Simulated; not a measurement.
**Si2Mo: Cu on a Mo site**

What does a Cu on a Mo site cost in Si2Mo, and how do its neighbours move? It is set in a cell of 15 host atoms.

Computed with an electronic-structure code (DFT PBE, scalar-relativistic, plane waves, PAW, unless a step's input says otherwise).

**1. The system as given**

It takes space group I4/mmm (No. 139, tetragonal). The conventional cell has a = 3.217 Å, b = 3.217 Å, c = 7.873 Å, α = 90.00°, β = 90.00°, γ = 90.00°. Si (site symmetry 4mm) has 5 Si at 2.60 to 2.64 Å and 5 Mo at 2.62 to 2.64 Å as nearest neighbours. Mo (site symmetry 4/mmm) is surrounded by 10 Si at 2.62 to 2.64 Å.

As a file:

```cif
data_structure
_symmetry_space_group_name_H-M 'I4/mmm'
_symmetry_Int_Tables_number 139
_cell_length_a 3.2168
_cell_length_b 3.2168
_cell_length_c 7.8730
_cell_angle_alpha 90.000
_cell_angle_beta 90.000
_cell_angle_gamma 90.000
_cell_volume 81.47
loop_
_atom_site_label
_atom_site_type_symbol
_atom_site_symmetry_multiplicity
_atom_site_Wyckoff_symbol
_atom_site_fract_x
_atom_site_fract_y
_atom_site_fract_z
_atom_site_occupancy
Si1 Si 4 e 0.00000 0.00000 0.33510 1
Mo1 Mo 2 a 0.00000 0.00000 0.00000 1
```

This cell was relaxed beforehand with the same method: volume 13.58 Å³/atom, gap on the mesh none (metal).

**2. The perfect supercell**

input.yaml

```yaml
crystal:
  lattice:
    - [-1.6084236874, 4.8252710621, -3.936509967]
    - [-4.8252710621, -1.6084236874, 3.936509967]
    - [4.8252710621, 1.6084236874, 3.936509967]
  atoms:
    - { symbol: Si, position: [0.0, 0.3350991367, 0.3350991367] }
    - { symbol: Si, position: [0.8, 0.9350991367, 0.5350991367] }
    - { symbol: Si, position: [0.4, 0.1350991367, 0.9350991367] }
    - { symbol: Si, position: [0.6, 0.5350991367, 0.7350991367] }
    - { symbol: Si, position: [0.2, 0.7350991367, 0.1350991367] }
    - { symbol: Si, position: [0.0, 0.6649008633, 0.6649008633] }
    - { symbol: Si, position: [0.8, 0.2649008633, 0.8649008633] }
    - { symbol: Si, position: [0.4, 0.4649008633, 0.2649008633] }
    - { symbol: Si, position: [0.6, 0.8649008633, 0.0649008633] }
    - { symbol: Si, position: [0.2, 0.0649008633, 0.4649008633] }
    - { symbol: Mo, position: [0.2, 0.4, 0.8] }
    - { symbol: Mo, position: [0.0, 0.0, 0.0] }
    - { symbol: Mo, position: [0.6, 0.2, 0.4] }
    - { symbol: Mo, position: [0.8, 0.6, 0.2] }
    - { symbol: Mo, position: [0.4, 0.8, 0.6] }
basis:
  ecutwfc: 420
  xc_grid: 2
kpoints:
  mp_grid: { grid: [5, 5, 5], shift: [0.0, 0.0, 0.0] }
hamiltonian:
  xc: pbe
scf:
  occupations: { method: gaussian, width: 0.1 }
output:
  forces: true
  stress: true
  eigenvalues: true
```

Command:

```
$ dft run input.yaml --threads 4 --pin off --max-ram 10240MiB --backend cpu --events-out ev --progress --plain --runs-dir out
```

What it wrote, shortened:

```text
Warning: RAYON_NUM_THREADS=4 ignored (pool sized by the plan → 4); use --threads N
[...]
Pseudopotentials: kind: paw
Pseudopotential: Si, paw, valence charge 4, recommended cutoff 420 eV (normal), Si.paw
Pseudopotential: Mo, paw, valence charge 14, recommended cutoff 420 eV (normal), Mo.paw
Functional definition: PBE
[...]
Crystal: 15 atoms, lattice volume = 203.677 Å³
Basis set: ecut = 420 eV, 3949 PW (Γ), exchange–correlation on 90×90×90 points (8 copies of the dense FFT grid, shifted against one another)
Bands: 70, of which v1, the nominal top of the filled ones, is band 55 counted from 1 (54 counted from 0)
Symmetry: 40 space group operations
Space group: I4/mmm (ITA 139), of the structure as read, at distance tolerance 5.9e-5 Å
k-points: 21 of 125
[...]
SCF iter   1: F=—  HF=-31145.633557 eV  |F-HF|=—  |Δ(HF+E_count)|=         —  Δρ=3.97e-3  dr2=2.69e-2  ethr=1.77e-3  ⟨swp⟩=7.0  Hψ=6160  notcnv=0
[...]
SCF iter   6: F=-31145.630621 eV  HF=-31145.630621 eV  |F-HF|=1.83e-8  |Δ(HF+E_count)|=   3.11e-9  Δρ=3.66e-6  dr2=3.17e-8  ethr=9.09e-11  ⟨swp⟩=10.5  Hψ=6280  notcnv=0
[...]
SCF converged after 6 iterations
Free energy (F): -31145.630621 eV
[...]
E sigma→0 (E₀):  -31145.627043 eV
Entropy (-TS):   -0.007155 eV (-0.477 meV/atom)
Fermi energy:    15.728545 eV
[...]
--- Forces (eV/Å), atoms counted from 1 ---
  atom   1  Si    -0.00000000     0.00000000     0.01769571
  atom   2  Si    -0.00000000     0.00000000     0.01769571
  atom   3  Si    -0.00000000     0.00000000     0.01769571
  atom   4  Si    -0.00000000     0.00000000     0.01769571
  atom   5  Si    -0.00000000     0.00000000     0.01769571
  atom   6  Si     0.00000000    -0.00000000    -0.01769571
  atom   7  Si     0.00000000    -0.00000000    -0.01769571
  atom   8  Si     0.00000000    -0.00000000    -0.01769571
[...]
--- Stress (GPa, compression-positive) ---
        0.056237       0.000000      -0.000000
       -0.000000       0.056237       0.000000
       -0.000000       0.000000      -0.110675
  P = ⅓ Tr σ = 0.0006 GPa (0.006 kbar)
--- Band table (eV; the first three rows and the last of 21) ---
[...]
```

It took 7.1 s on 4 threads of Intel Xeon at 2.70GHz, shared host; peak memory 0.81 GiB.

The supercell's rows, in vectors of the relaxed cell: 1 -1 1; 0 -1 -2; 1 2 2.

**3. Making the defect**

The atom at (0.200, 0.400, 0.800) of the supercell is replaced. The other atoms start on their ideal sites. Its neighbours are 8 Si at 2.62 Å, 2 Si at 2.64 Å.

**4. Relaxation at the host's cell**

Edit input.yaml of step 2 so:

```diff
@@ -16,3 +16,3 @@
     - { symbol: Si, position: [0.2, 0.0649008633, 0.4649008633] }
-    - { symbol: Mo, position: [0.2, 0.4, 0.8] }
+    - { symbol: Cu, position: [0.2, 0.4, 0.8] }
     - { symbol: Mo, position: [0.0, 0.0, 0.0] }
@@ -32,3 +32,11 @@
   forces: true
-  stress: true
+  stress: false
   eigenvalues: true
+  write_density: true
+  write_potential: true
+  elf: true
+  volumetric_format: npy
+relax:
+  adjacent_minimum: "off"
+  f_tol: 0.025
+  max_steps: 45
```

Command:

```
$ dft run input.yaml --threads 4 --pin off --max-ram 10240MiB --backend cpu --events-out ev --progress --plain --runs-dir out
```

What it wrote, shortened:

```text
Warning: RAYON_NUM_THREADS=4 ignored (pool sized by the plan → 4); use --threads N
[...]
[... 2 set-up lines as earlier in the session ...]
Pseudopotential: Cu, paw, valence charge 19, recommended cutoff 420 eV (normal), Cu.paw
[... 2 set-up lines as earlier in the session ...]
[...]
Crystal: 15 atoms, lattice volume = 203.677 Å³
Basis set: ecut = 420 eV, 3949 PW (Γ), exchange–correlation on 90×90×90 points (8 copies of the dense FFT grid, shifted against one another)
Bands: 73, of which v1, the nominal top of the filled ones, is band 58 counted from 1 (57 counted from 0)
Symmetry: 8 space group operations
Space group: I4/m (ITA 87), of the structure as read, at distance tolerance 5.9e-5 Å
k-points: 21 of 125
[...]
SCF iter   1: F=—  HF=-32811.404292 eV  |F-HF|=—  |Δ(HF+E_count)|=         —  Δρ=6.04e-3  dr2=7.19e-2  ethr=1.77e-3  ⟨swp⟩=8.0  Hψ=6613  notcnv=0
[...]
relax step   1: F+E_penalty+E_count = -32811.39691383 eV  Δ(F+E_penalty+E_count) = +0.000e0 eV  max|allowed force component| = 4.332e-1 eV/Å  Δτ_max = 0.0000 Å  (6 SCF iters, dr2 threshold 1.56e-5 eV, accepted)
[...]
relax step   3: F+E_penalty+E_count = -32811.42765140 eV  Δ(F+E_penalty+E_count) = -1.699e-2 eV  max|allowed force component| = 3.876e-2 eV/Å  Δτ_max = 0.0201 Å  (6 SCF iters, dr2 threshold 9.32e-6 eV, accepted)
[...]
relax step   4: F+E_penalty+E_count = -32811.42817268 eV  Δ(F+E_penalty+E_count) = -5.213e-4 eV  max|allowed force component| = 8.855e-3 eV/Å  Δτ_max = 0.0027 Å  (6 SCF iters, accepted)
SCF converged after 6 iterations
Free energy (F): -32811.428173 eV
[...]
```

**5. The output, continued: Cu on a Mo site (a), charge +0, atoms relaxed at the host's cell**

Output, continued, shortened:

```text
E sigma→0 (E₀):  -32811.417115 eV
Entropy (-TS):   -0.022116 eV (-1.474 meV/atom)
Fermi energy:    15.465804 eV
[...]
--- Forces (eV/Å), atoms counted from 1 ---
  atom   1  Si     0.00147608    -0.00094367     0.00478146
  atom   2  Si     0.00094367     0.00147608     0.00478146
  atom   3  Si    -0.00147608     0.00094367     0.00478146
  atom   4  Si    -0.00094367    -0.00147608     0.00478146
  atom   5  Si    -0.00000000     0.00000000     0.00622760
  atom   6  Si     0.00147608    -0.00094367    -0.00478146
  atom   7  Si     0.00094367     0.00147608    -0.00478146
  atom   8  Si    -0.00147608     0.00094367    -0.00478146
[...]
--- Band table (eV; the first three rows and the last of 21) ---
[...]
--- Relaxed structure (4 steps of the walk, 4 accepted, 0 SCFs on fresh bases) ---
  F+E_penalty+E_count = -32811.42817268 eV   max|allowed force component| = 8.855e-3 eV/Å
[...]
    - { symbol: Si, position: [0.5999096579019619, 0.5356925964130919, 0.7328564623462829] }
    - { symbol: Si, position: [0.20000000000000004, 0.7348861991406861, 0.13488619914068606] }
    - { symbol: Si, position: [-0.0028361340668089196, 0.6642170614888702, 0.6643074035869083] }
    - { symbol: Si, position: [0.800090342098038, 0.2643074035869082, 0.8671435376537171] }
    - { symbol: Si, position: [0.402836134066809, 0.4671435376537172, 0.2670531955556791] }
    - { symbol: Si, position: [0.599909657901962, 0.8670531955556793, 0.0642170614888701] }
    - { symbol: Si, position: [0.2, 0.06511380085931398, 0.46511380085931403] }
    - { symbol: Cu, position: [0.2000000000000001, 0.4, 0.8] }
    - { symbol: Mo, position: [0.004337082235646277, 0.0012427314199705546, 0.0030943508156757223] }
    - { symbol: Mo, position: [0.5981483806042948, 0.1969056491843243, 0.40124273141997063] }
    - { symbol: Mo, position: [0.8018516193957055, 0.6030943508156759, 0.19875726858002946] }
    - { symbol: Mo, position: [0.39566291776435375, 0.7987572685800295, 0.5969056491843242] }
```

It took 36 s on 4 threads of Intel Xeon at 2.70GHz, shared host; peak memory 0.89 GiB.

The steps of the relaxation:

```csv
step,energy from step 1 (eV/cell),largest force component (eV/Å)
1,0.0000,0.4332
2,-0.0137,0.3862
3,-0.0307,0.0388
4,-0.0313,0.0089
```

Step 1 is the start.

The largest move, 0.02 Å, is shared by several atoms, Mo14 among them.

The maps below use the cell's axes, with the origin moved to put the defect at the centre.

Density in a lattice plane of the grid's cell (edges 6.43 and 6.43 Å, at 0.503 of the third edge), which holds Si and Cu.

Ten even steps from '0' (0.08 e/Å³) to '9' (52.32 e/Å³):
```
000000000000000000000000
000000000000000000000000
000000000000000000000000
000000000000000000000000
000000000000000000000000
000000000000000000000000
000000000000000000000000
000000000000000000000000
000000000002420000000000
000000000017940000000000
000000000014410000000000
000000000000000000000000
000000000000000000000000
000000000000000000000000
000000000000000000000000
000000000000000000000000
000000000000000000000000
000000000000000000000000
000000000000000000000000
000000000000000000000000
```
Columns run along the first of these edges and rows up along the second, over one cell in 24 and 20 even steps from the bottom left corner. Atoms in the plane (fractional): Si at (0.83, 0.83), Si at (0.16, 0.16), Cu at (0.49, 0.50).

ELF in the same plane.

Ten even steps from '0' (0.16) to '9' (0.87):
```
544432112466542235775445
542100013677532246531125
631000014776532355323136
520001124676433476322257
310011123554323577633566
211122123332112468876653
223444332100000135664322
356776531000110013332222
567776420013641002233334
566554310038961002345555
543333210036620013567766
322233320001100024577764
223456642000000123455432
245667875211122322222111
466435786422345421111002
663132476423567531110013
751231465323577631000025
641124653224677520000135
544467642234665321123444
455666422345654223466654
```
Columns run along the first of these edges and rows up along the second, over one cell in 24 and 20 even steps from the bottom left corner. Atoms in the plane (fractional): Si at (0.83, 0.83), Si at (0.16, 0.16), Cu at (0.49, 0.50).

Both are smooth fields of the valence electrons: close to the nuclei they are not physical.

Maxima of ELF outside the ion cores: 0.79 on the Si–Mo line, 0.9 Å from Si; 0.77 on the Si–Cu line, 0.9 Å from Si; 0.73 beside Si, off the lines to its neighbours, 1.0 Å from Si.

**6. Changing settings: ecutwfc left out**

Edit input.yaml of step 4 so:

```diff
@@ -22,3 +22,2 @@
 basis:
-  ecutwfc: 420
   xc_grid: 2
@@ -32,8 +31,3 @@
   forces: true
-  stress: false
   eigenvalues: true
-  write_density: true
-  write_potential: true
-  elf: true
-  volumetric_format: npy
 relax:
```

Command:

```
$ dft run input.yaml --threads 4 --pin off --max-ram 10240MiB --backend cpu --events-out ev --progress --plain --runs-dir out
```

What it wrote, shortened:

```text
Warning: RAYON_NUM_THREADS=4 ignored (pool sized by the plan → 4); use --threads N
[...]
[... 5 set-up lines as earlier in the session ...]
[...]
Crystal: 15 atoms, lattice volume = 203.677 Å³
Basis set: ecut = 420 eV, 3949 PW (Γ), exchange–correlation on 90×90×90 points (8 copies of the dense FFT grid, shifted against one another)
Bands: 73, of which v1, the nominal top of the filled ones, is band 58 counted from 1 (57 counted from 0)
[... 2 set-up lines as earlier in the session ...]
k-points: 21 of 125
[...]
    - { symbol: Si, position: [0.5999098291316456, 0.5356927240173015, 0.7328564664769426] }
    - { symbol: Si, position: [0.20000000000000004, 0.7348862295321359, 0.1348862295321358] }
    - { symbol: Si, position: [-0.0028362575403589325, 0.6642171051143442, 0.6643072759826987] }
    - { symbol: Si, position: [0.8000901708683548, 0.26430727598269854, 0.8671435335230576] }
    - { symbol: Si, position: [0.4028362575403589, 0.46714353352305743, 0.2670533626547029] }
    - { symbol: Si, position: [0.5999098291316456, 0.8670533626547031, 0.06421710511434398] }
    - { symbol: Si, position: [0.2, 0.06511377046786418, 0.46511377046786423] }
    - { symbol: Cu, position: [0.2000000000000001, 0.4, 0.8] }
    - { symbol: Mo, position: [0.0043372204662834495, 0.0012429496219895466, 0.003094270844293903] }
    - { symbol: Mo, position: [0.5981486787776957, 0.19690572915570614, 0.40124294962198964] }
    - { symbol: Mo, position: [0.8018513212223045, 0.603094270844294, 0.19875705037801045] }
    - { symbol: Mo, position: [0.39566277953371654, 0.7987570503780106, 0.596905729155706] }
```

Wall time 33 s (4 threads of Intel Xeon at 2.70GHz, shared host); peak memory 0.89 GiB.

```csv
run,ending,energy change,gap (eV),force (eV/Å),cycles,time
step 4,converged,0,0.00,0.01,-,36 s
variant,converged,0.0 meV/atom,0.00,0.01,-,33 s
```

The changed keys (ecutwfc) make no visible difference here (energy 0.0 meV/atom).

**7. Energies of the defect**

| charge | E(defect cell) - E(host) (eV) | formation energy (eV) | moment over the host's (μB) | largest move (Å) | neighbours |
| --- | --- | --- | --- | --- | --- |
| 0 | -1665.790 | 3.36 | 0.00 | 0.02 | 8 Si at 2.63 Å, 2 Si at 2.64 Å |

Atoms are taken from and returned to the elements' standard states: Mo -4956.024 eV, Cu -6625.175 eV an atom at this level.

**8. Outcome**

| quantity | value |
| --- | --- |
| formation energy, neutral | 3.36 eV |
| nearest atoms after relaxation, one image of each, neutral | 8 Si at 2.63 Å, 2 Si at 2.64 Å |
| step 6, run with ecutwfc left out (against step 4) | 0.0 meV/atom |

In words: The neutral defect costs 3.36 eV against the elements. Spin polarisation was off in the neutral run, so a moment could not show there. With 15 host sites the defect feels its images, so energies are good to tenths of an eV at best. A distortion of lower symmetry was not tried.
